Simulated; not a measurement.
# C (Cmme): convergence test of the plane-wave cutoff, by script

How high a cutoff does C (Cmme) need? The task is a convergence test of the plane-wave cutoff, for C (Cmme).

Program: an electronic-structure code through its Python package. Level of theory: DFT LDA, plane waves, PAW. These are calculated values, not measurements.

## 1. The system

Symmetry: Cmme, No. 67, orthorhombic system. The conventional cell has a = 2.456 Å, b = 4.254 Å, c = 7.173 Å, α = 90.00°, β = 90.00°, γ = 90.00°. C (site symmetry m) has 3 C at 1.42 Å in its first shell of neighbours.

Input file POSCAR:

```text
C
1.0
   1.22804797   -2.12706182    0.00000000
   1.22804797    2.12706182    0.00000000
   0.00000000    0.00000000    7.17326776
C
4
Direct
   0.08337946    0.91662054    0.75313760
   0.58337946    0.41662054    0.24686240
   0.91662054    0.08337946    0.24686240
   0.41662054    0.58337946    0.75313760
```

## 2. The script

ecut.py

```python
# -*- coding: utf-8 -*-
"""Cutoff test for C."""

import dft as az
from ase.io import read
import matplotlib.pyplot as plt

SETTINGS = {
    "mesh": (12, 12, 4),
    "sigma": 0.1,
}

atoms = read("POSCAR", format="vasp")
system = az.Crystal.from_ase(atoms)

calc = (
    system.calculation()
    .functional(az.Functional.LDA)
    .kpoints(mesh=SETTINGS["mesh"])
    .occupations(az.OccupationsMethod.FERMI_DIRAC, width=SETTINGS["sigma"])
)

rows = []
for value in [300, 350, 400, 450, 500]:
    r = calc.basis(value).run(threads=1).report
    rows.append((value, r["free_energy_ev"] / len(r["lattice"]["sites"]), r["n_iterations"], r["n_pw"]))

print(" cutoff (eV)   F/atom (eV)    iterations   plane waves")
for row in rows:
    print(f"{str(row[0]):>12s}  {row[1]:12.5f}  {row[2]:12d}  {row[3]:12d}")

# differences from the last row
for row in rows[:-1]:
    shift = 1000 * (row[1] - rows[-1][1])
    print(f"{row[0]}: {shift:+.2f} meV/atom" + ("  (within 2 meV)" if abs(shift) < 2 else ""))
plt.figure(figsize=(4.5, 3))
plt.plot([str(row[0]) for row in rows], [1000 * (row[1] - rows[-1][1]) for row in rows], "o-")
plt.xlabel("cutoff (eV)")
plt.ylabel("F - F(last) (meV/atom)")
plt.tight_layout()
plt.savefig("ecut.png", dpi=100)
```

## 3. What the engine is handed

The engine receives this input (first run):

```yaml
crystal:
  lattice:
    - [1.22804797, -2.12706182, 0.0]
    - [1.22804797, 2.12706182, 0.0]
    - [0.0, 0.0, 7.17326776]
  atoms:
    - { symbol: C, position: [0.08337945999999999, 0.91662054, 0.7531376] }
    - { symbol: C, position: [0.58337946, 0.41662054000000004, 0.2468624] }
    - { symbol: C, position: [0.91662054, 0.08337945999999999, 0.2468624] }
    - { symbol: C, position: [0.41662054000000004, 0.58337946, 0.7531376] }
basis:
  ecutwfc: 300.0
kpoints:
  mp_grid:
    grid: [12, 12, 4]
hamiltonian:
  xc: lda
scf:
  occupations:
    method: fermi_dirac
    width: 0.1
```

## 4. Launch

The run is started by

```
$ python ecut.py
```

Standard output:

```text
DeckWarning: basis.ecutwfc = 300 eV is below the records' recommended 420 eV, and the density's cutoff is lower with it unless basis.ecutrho_ratio is high enough to keep the records' density cutoff: compare with a run at a higher cutoff
DeckWarning: basis.ecutwfc = 350 eV is below the records' recommended 420 eV, and the density's cutoff is lower with it unless basis.ecutrho_ratio is high enough to keep the records' density cutoff: compare with a run at a higher cutoff
DeckWarning: basis.ecutwfc = 400 eV is below the records' recommended 420 eV, and the density's cutoff is lower with it unless basis.ecutrho_ratio is high enough to keep the records' density cutoff: compare with a run at a higher cutoff
 cutoff (eV)   F/atom (eV)    iterations   plane waves
         300    -242.83670             6           441
         350    -242.94594             6           573
         400    -242.97330             6           653
         450    -242.97979             6           823
         500    -242.98083             6           957
300: +144.13 meV/atom
350: +34.88 meV/atom
400: +7.53 meV/atom
450: +1.03 meV/atom  (within 2 meV)
```

(Warnings from the package without file and line.)

Wall time 13 s (1 thread of Arm Neoverse V1, shared host); peak memory 0.46 GiB.

## 5. Inputs of later runs

The engine's inputs for some of the other runs:

Run 2, against run 1:

```diff
@@ -12 +12 @@
-  ecutwfc: 300.0
+  ecutwfc: 350.0
```

Run 3, against run 1:

```diff
@@ -12 +12 @@
-  ecutwfc: 300.0
+  ecutwfc: 400.0
```

Run 4, against run 1:

```diff
@@ -12 +12 @@
-  ecutwfc: 300.0
+  ecutwfc: 450.0
```

## 6. The runs side by side

The 5 runs, in the order started:

```tsv
run	cutoff (eV)	energy from run 5 (meV/atom)	SCF cycles	CPU time (s)
1	300	144.13	6	1.9
2	350	34.88	6	1.8
3	400	7.53	6	2.2
4	450	1.03	6	2.5
5	500	0.00	6	2.9
```

Energies are free energies F = E - TS of the smeared occupations. 

## 7. Summary of results

| quantity | value |
| --- | --- |
| runs compared | 5 |
| last run but one, from the last | +1.03 meV/atom |
| within 5 meV/atom of the last run from | 450 |

Runs 1, 2, 3: each has a cutoff under the recommended one; the sweep itself shows how far that matters. From 450 eV on it stays within 2 meV an atom of the value at 500 eV; the first row (300 eV) is off by 144.1 meV and the last but one by 1.03 meV. The energy falls steadily, as expected when plane waves are added. This isn't the structure that C takes at ambient conditions. Shifts are counted from the last row, which is itself no proven limit. 
